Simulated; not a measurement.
# Mn(NH2)2 (MnN₂H₄) (sextet): a short trajectory

Aim: follow Mn(NH2)2 (MnN₂H₄) (sextet) for 15 steps with a Langevin thermostat (1500 K) and see how far bonds stretch and how energy moves between motion and potential.

Method: PBE/6-31G*; program: unnamed code, Gaussian basis.

2 further runs of the same task are left out: 2 for a known fault of the program. Runs told in other sessions of the task aren't counted.

## 1. The geometry

An earlier r2SCAN-D4 in a triple-zeta def2 set relaxation fixed the geometry.

7 atoms, charge 0, spin multiplicity 6.

Atoms are counted from 1 here; the program's logs count them from 0.

Bond lengths: Mn1–N2 1.883 Å, Mn1–N5 1.883 Å, N2–H3 1.011 Å, N2–H4 1.011 Å, N5–H6 1.011 Å, N5–H7 1.011 Å. Angles: N2–Mn1–N5 179.8°, Mn1–N2–H3 126.1°, Mn1–N2–H4 126.1°, H3–N2–H4 107.8°, Mn1–N5–H6 126.2°, Mn1–N5–H7 126.0°, H6–N5–H7 107.8°.

Coordinates:

```xyz
7
H4MnN2
Mn   -0.0023   -0.0026    0.0000
N     0.0221   -0.0246    1.8831
H    -0.7730    0.1217    2.4904
H     0.8317   -0.1867    2.4666
N    -0.0232    0.0247   -1.8831
H    -0.1844   -0.7682   -2.4895
H     0.1291    0.8357   -2.4675
```

## 2. The run

File in.yaml:

```yaml
crystal:
  periodic: [false, false, false]
  atoms:
    - {symbol: Mn, position_ang: [-0.002276, -0.002594, -0.000035]}
    - {symbol: N, position_ang: [0.022108, -0.024618, 1.883148]}
    - {symbol: H, position_ang: [-0.773016, 0.121731, 2.490400]}
    - {symbol: H, position_ang: [0.831743, -0.186723, 2.466567]}
    - {symbol: N, position_ang: [-0.023248, 0.024671, -1.883132]}
    - {symbol: H, position_ang: [-0.184408, -0.768164, -2.489491]}
    - {symbol: H, position_ang: [0.129087, 0.835696, -2.467458]}
basis:
  gaussian: {orbitals: "6-31G*"}
magnetization: {spin_polarized: true, initial_magnetization: 5}
hamiltonian: {xc: {name: PBE}}
md: {timestep: 0.5 fs, n_steps: 15, ensemble: nvt_langevin, temperature: 1500, initial_velocities: maxwell_boltzmann, friction: 0.01, seed: 386}
scf: {omitted_lower_state_checks: [starts]}
```

Launch:

```bash
dft run in.yaml --threads 4 --pin off --events-out ev --progress --plain --max-ram 3916MiB
```

What it wrote:

```text
Functional definition: PBE
  name "PBE"
  cite "Perdew, Burke & Ernzerhof, Phys. Rev. Lett. 77, 3865 (1996) doi:10.1103/PhysRevLett.77.3865"
  parent pbe
  parameter kappa = 0.804
  parameter beta = 0.06672455060314922
  exchange = pbe_x(kappa = kappa, mu = beta*pi^2/3)
  correlation = pbe_c(beta = beta)
these checks for a lower state are left out or cut short: starts
908 factors; their error is unknown
mean field evaluation 1: about -34336.0340 eV, gradient 6.4e1 eV
mean field evaluation 2: about -34246.1289 eV, gradient 1.2e2 eV
mean field evaluation 4: about -34351.0779 eV, gradient 1.8e1 eV
mean field evaluation 8: about -34352.5255 eV, gradient 1.8e-1 eV
mean field evaluation 16: about -34352.4844 eV, gradient 3.5e-5 eV
mean field -34352.48440774 eV, -1262.4305170342 hartree, gradient 3.5e-5 eV, S^2 8.763288; 0 other end points of the search recorded, 0 dependent functions left out
the calculation of the forces begins
reference -34352.48446109 eV, -1262.4305189949 hartree; 24, 19 occupied and 50, 55 virtual orbitals, 908 factors
md step     0: t =     0.00 fs  T =  1285.7 K  F+E_penalty+E_count = -34352.48440774 eV  E_kin = 1.163340 eV  (27 SCF iters)
these checks for a lower state are left out or cut short: starts, cluster_reference, orbital_swaps, neighbouring_geometries, increment
908 factors; their error is unknown
mean field -34352.45640959 eV, -1262.4294881211 hartree, gradient 1.2e-5 eV, S^2 8.763182; 0 other end points of the search recorded, 0 dependent functions left out
the calculation of the forces begins
reference -34352.45646288 eV, -1262.4294900797 hartree; 24, 19 occupied and 50, 55 virtual orbitals, 908 factors
md step     1: t =     0.50 fs  T =  1210.5 K  F+E_penalty+E_count = -34352.45640959 eV  E_kin = 1.095302 eV  (32 SCF iters)
these checks for a lower state are left out or cut short: starts, cluster_reference, orbital_swaps, neighbouring_geometries, increment
908 factors; their error is unknown
mean field -34352.40703252 eV, -1262.4276735472 hartree, gradient 1.6e-5 eV, S^2 8.763103; 0 other end points of the search recorded, 0 dependent functions left out
the calculation of the forces begins
reference -34352.40708576 eV, -1262.4276755039 hartree; 24, 19 occupied and 50, 55 virtual orbitals, 908 factors
md step     2: t =     1.00 fs  T =  1170.4 K  F+E_penalty+E_count = -34352.40703252 eV  E_kin = 1.058988 eV  (32 SCF iters)
these checks for a lower state are left out or cut short: starts, cluster_reference, orbital_swaps, neighbouring_geometries, increment
908 factors; their error is unknown
mean field evaluation 32: about -34352.3945 eV, gradient 7.6e-1 eV
mean field -34352.35963122 eV, -1262.4259315818 hartree, gradient 2.0e-5 eV, S^2 8.763054; 0 other end points of the search recorded, 0 dependent functions left out
the calculation of the forces begins
reference -34352.35968440 eV, -1262.4259335361 hartree; 24, 19 occupied and 50, 55 virtual orbitals, 908 factors
md step     3: t =     1.50 fs  T =  1113.8 K  F+E_penalty+E_count = -34352.35963122 eV  E_kin = 1.007764 eV  (32 SCF iters)
these checks for a lower state are left out or cut short: starts, cluster_reference, orbital_swaps, neighbouring_geometries, increment
908 factors; their error is unknown
mean field -34352.33251581 eV, -1262.4249351088 hartree, gradient 2.4e-5 eV, S^2 8.763032; 0 other end points of the search recorded, 0 dependent functions left out
the calculation of the forces begins
reference -34352.33256890 eV, -1262.4249370599 hartree; 24, 19 occupied and 50, 55 virtual orbitals, 908 factors
md step     4: t =     2.00 fs  T =  1111.9 K  F+E_penalty+E_count = -34352.33251581 eV  E_kin = 1.006100 eV  (32 SCF iters)
these checks for a lower state are left out or cut short: starts, cluster_reference, orbital_swaps, neighbouring_geometries, increment
908 factors; their error is unknown
mean field -34352.33229765 eV, -1262.4249270916 hartree, gradient 2.6e-5 eV, S^2 8.763041; 0 other end points of the search recorded, 0 dependent functions left out
the calculation of the forces begins
reference -34352.33235064 eV, -1262.4249290388 hartree; 24, 19 occupied and 50, 55 virtual orbitals, 908 factors
md step     5: t =     2.50 fs  T =  1180.6 K  F+E_penalty+E_count = -34352.33229765 eV  E_kin = 1.068263 eV  (32 SCF iters)
these checks for a lower state are left out or cut short: starts, cluster_reference, orbital_swaps, neighbouring_geometries, increment
908 factors; their error is unknown
mean field -34352.34682357 eV, -1262.4254609094 hartree, gradient 5.8e-6 eV, S^2 8.763092; 0 other end points of the search recorded, 0 dependent functions left out
the calculation of the forces begins
reference -34352.34687644 eV, -1262.4254628522 hartree; 24, 19 occupied and 50, 55 virtual orbitals, 908 factors
md step     6: t =     3.00 fs  T =  1228.1 K  F+E_penalty+E_count = -34352.34682357 eV  E_kin = 1.111242 eV  (32 SCF iters)
these checks for a lower state are left out or cut short: starts, cluster_reference, orbital_swaps, neighbouring_geometries, increment
908 factors; their error is unknown
mean field evaluation 64: about -34352.3534 eV, gradient 7.3e-4 eV
mean field -34352.35338937 eV, -1262.4257021979 hartree, gradient 7.8e-6 eV, S^2 8.763184; 0 other end points of the search recorded, 0 dependent functions left out
the calculation of the forces begins
reference -34352.35344213 eV, -1262.4257041369 hartree; 24, 19 occupied and 50, 55 virtual orbitals, 908 factors
md step     7: t =     3.50 fs  T =  1281.2 K  F+E_penalty+E_count = -34352.35338937 eV  E_kin = 1.159299 eV  (32 SCF iters)
these checks for a lower state are left out or cut short: starts, cluster_reference, orbital_swaps, neighbouring_geometries, increment
908 factors; their error is unknown
mean field -34352.34543977 eV, -1262.4254100554 hartree, gradient 1.1e-5 eV, S^2 8.763323; 0 other end points of the search recorded, 0 dependent functions left out
the calculation of the forces begins
reference -34352.34549248 eV, -1262.4254119925 hartree; 24, 19 occupied and 50, 55 virtual orbitals, 908 factors
md step     8: t =     4.00 fs  T =  1368.5 K  F+E_penalty+E_count = -34352.34543977 eV  E_kin = 1.238287 eV  (34 SCF iters)
these checks for a lower state are left out or cut short: starts, cluster_reference, orbital_swaps, neighbouring_geometries, increment
908 factors; their error is unknown
mean field -34352.32343911 eV, -1262.4246015460 hartree, gradient 1.3e-5 eV, S^2 8.763526; 0 other end points of the search recorded, 0 dependent functions left out
the calculation of the forces begins
reference -34352.32349184 eV, -1262.4246034840 hartree; 24, 19 occupied and 50, 55 virtual orbitals, 908 factors
md step     9: t =     4.50 fs  T =  1344.7 K  F+E_penalty+E_count = -34352.32343911 eV  E_kin = 1.216698 eV  (34 SCF iters)
these checks for a lower state are left out or cut short: starts, cluster_reference, orbital_swaps, neighbouring_geometries, increment
908 factors; their error is unknown
mean field -34352.29071507 eV, -1262.4233989597 hartree, gradient 1.5e-5 eV, S^2 8.763771; 0 other end points of the search recorded, 0 dependent functions left out
the calculation of the forces begins
reference -34352.29076790 eV, -1262.4234009013 hartree; 24, 19 occupied and 50, 55 virtual orbitals, 908 factors
md step    10: t =     5.00 fs  T =  1339.0 K  F+E_penalty+E_count = -34352.29071507 eV  E_kin = 1.211566 eV  (34 SCF iters)
these checks for a lower state are left out or cut short: starts, cluster_reference, orbital_swaps, neighbouring_geometries, increment
908 factors; their error is unknown
mean field -34352.25466842 eV, -1262.4220742698 hartree, gradient 1.7e-5 eV, S^2 8.764031; 0 other end points of the search recorded, 0 dependent functions left out
the calculation of the forces begins
reference -34352.25472139 eV, -1262.4220762166 hartree; 24, 19 occupied and 50, 55 virtual orbitals, 908 factors
md step    11: t =     5.50 fs  T =  1250.1 K  F+E_penalty+E_count = -34352.25466842 eV  E_kin = 1.131103 eV  (34 SCF iters)
these checks for a lower state are left out or cut short: starts, cluster_reference, orbital_swaps, neighbouring_geometries, increment
908 factors; their error is unknown
mean field evaluation 96: about -34352.2699 eV, gradient 4.6e-3 eV
mean field -34352.22365958 eV, -1262.4209347161 hartree, gradient 1.7e-5 eV, S^2 8.764301; 0 other end points of the search recorded, 0 dependent functions left out
the calculation of the forces begins
reference -34352.22371273 eV, -1262.4209366692 hartree; 24, 19 occupied and 50, 55 virtual orbitals, 908 factors
md step    12: t =     6.00 fs  T =  1198.2 K  F+E_penalty+E_count = -34352.22365958 eV  E_kin = 1.084180 eV  (34 SCF iters)
these checks for a lower state are left out or cut short: starts, cluster_reference, orbital_swaps, neighbouring_geometries, increment
908 factors; their error is unknown
mean field -34352.20391679 eV, -1262.4202091819 hartree, gradient 1.8e-5 eV, S^2 8.764591; 0 other end points of the search recorded, 0 dependent functions left out
the calculation of the forces begins
reference -34352.20397013 eV, -1262.4202111421 hartree; 24, 19 occupied and 50, 55 virtual orbitals, 908 factors
md step    13: t =     6.50 fs  T =  1128.1 K  F+E_penalty+E_count = -34352.20391679 eV  E_kin = 1.020714 eV  (33 SCF iters)
these checks for a lower state are left out or cut short: starts, cluster_reference, orbital_swaps, neighbouring_geometries, increment
908 factors; their error is unknown
mean field -34352.20164626 eV, -1262.4201257416 hartree, gradient 1.8e-5 eV, S^2 8.764906; 0 other end points of the search recorded, 0 dependent functions left out
the calculation of the forces begins
reference -34352.20169982 eV, -1262.4201277099 hartree; 24, 19 occupied and 50, 55 virtual orbitals, 908 factors
md step    14: t =     7.00 fs  T =  1182.8 K  F+E_penalty+E_count = -34352.20164626 eV  E_kin = 1.070221 eV  (33 SCF iters)
these checks for a lower state are left out or cut short: starts, cluster_reference, orbital_swaps, neighbouring_geometries, increment
908 factors; their error is unknown
mean field -34352.21709980 eV, -1262.4206936485 hartree, gradient 1.8e-5 eV, S^2 8.765225; 0 other end points of the search recorded, 0 dependent functions left out
the calculation of the forces begins
reference -34352.21715360 eV, -1262.4206956257 hartree; 24, 19 occupied and 50, 55 virtual orbitals, 908 factors
these checks for a lower state are left out or cut short: starts
908 factors; their error is unknown
mean field -34352.21709980 eV, -1262.4206936485 hartree, gradient 2.0e-5 eV, S^2 8.765225; 0 other end points of the search recorded, 0 dependent functions left out
the calculation of the forces begins
reference -34352.21715360 eV, -1262.4206956257 hartree; 24, 19 occupied and 50, 55 virtual orbitals, 908 factors
md step    15: t =     7.50 fs  T =  1142.4 K  F+E_penalty+E_count = -34352.21709980 eV  E_kin = 1.033631 eV  (14 SCF iters)
Total energy: -34352.21715360 eV, -1262.4206956257 hartree
Atom 0 at     0.006404     0.061091     0.019770 Å, force    -0.246799    -0.436905    -0.943590 eV/Å
Atom 1 at    -0.015677    -0.205131     1.867060 Å, force     1.717480    -0.509451     0.925433 eV/Å
Atom 2 at    -0.656902     0.195960     2.571862 Å, force     0.426389    -0.276754    -0.178505 eV/Å
Atom 3 at     0.881771    -0.584847     2.361763 Å, force    -2.017026     0.861474    -0.743223 eV/Å
Atom 4 at    -0.010724    -0.001812    -1.901411 Å, force    -0.624691    -0.212198    -0.787795 eV/Å
Atom 5 at    -0.412940    -0.593126    -2.694401 Å, force     0.509403     0.396836     1.629848 eV/Å
Atom 6 at     0.113394     0.893862    -2.389106 Å, force     0.235243     0.176998     0.097831 eV/Å
Dipole moment:    -0.004870     0.168737     0.058820 e Å
Checks for a lower state left out: starts
```

It took 35 s on 4 threads of AMD EPYC, shared host.

## 3. Frames and traces

Step by step, with energies from the first frame:

```tsv
time (fs)	T (K)	potential (meV)	N2–H4 (Å)
0.0	1286	0.0	1.011
0.5	1211	28.0	0.995
1.0	1170	77.4	0.981
1.5	1114	124.8	0.971
2.0	1112	151.9	0.966
2.5	1181	152.1	0.968
3.0	1228	137.6	0.976
3.5	1281	131.0	0.990
4.0	1369	139.0	1.009
4.5	1345	161.0	1.030
5.0	1339	193.7	1.050
5.5	1250	229.7	1.069
6.0	1198	260.7	1.083
6.5	1128	280.5	1.091
7.0	1183	282.8	1.094
7.5	1142	267.3	1.093
```

Positions (Å) and forces (eV/Å) at 7.5 fs:

```xyz
7

Mn    0.006    0.061    0.020   -0.247   -0.437   -0.944
N    -0.016   -0.205    1.867    1.717   -0.509    0.925
H    -0.657    0.196    2.572    0.426   -0.277   -0.179
H     0.882   -0.585    2.362   -2.017    0.861   -0.743
N    -0.011   -0.002   -1.901   -0.625   -0.212   -0.788
H    -0.413   -0.593   -2.694    0.509    0.397    1.630
H     0.113    0.894   -2.389    0.235    0.177    0.098
```

## 4. Outcome

| quantity | value |
| --- | --- |
| length | 15 steps of 0.5 fs |
| temperature, first and last frame | 1286, 1142 K |
| temperature, second half | mean 1244 K, from 1128 to 1369 K |
| swing of the potential | 283 meV |
| range of N2–H4 | 0.966 to 1.094 Å |

From 1286 K at the start the temperature swings between 1112 and 1369 K: with 7 atoms it has no steady value yet; energy flows between kinetic and potential parts, and any thermostat adds or takes heat. The first value differs from the one set because the log counts other degrees of freedom than the draw of velocities did. N2–H4 swings most, by 0.13 Å; no bond breaks. A run of 8 fs gives no averages.
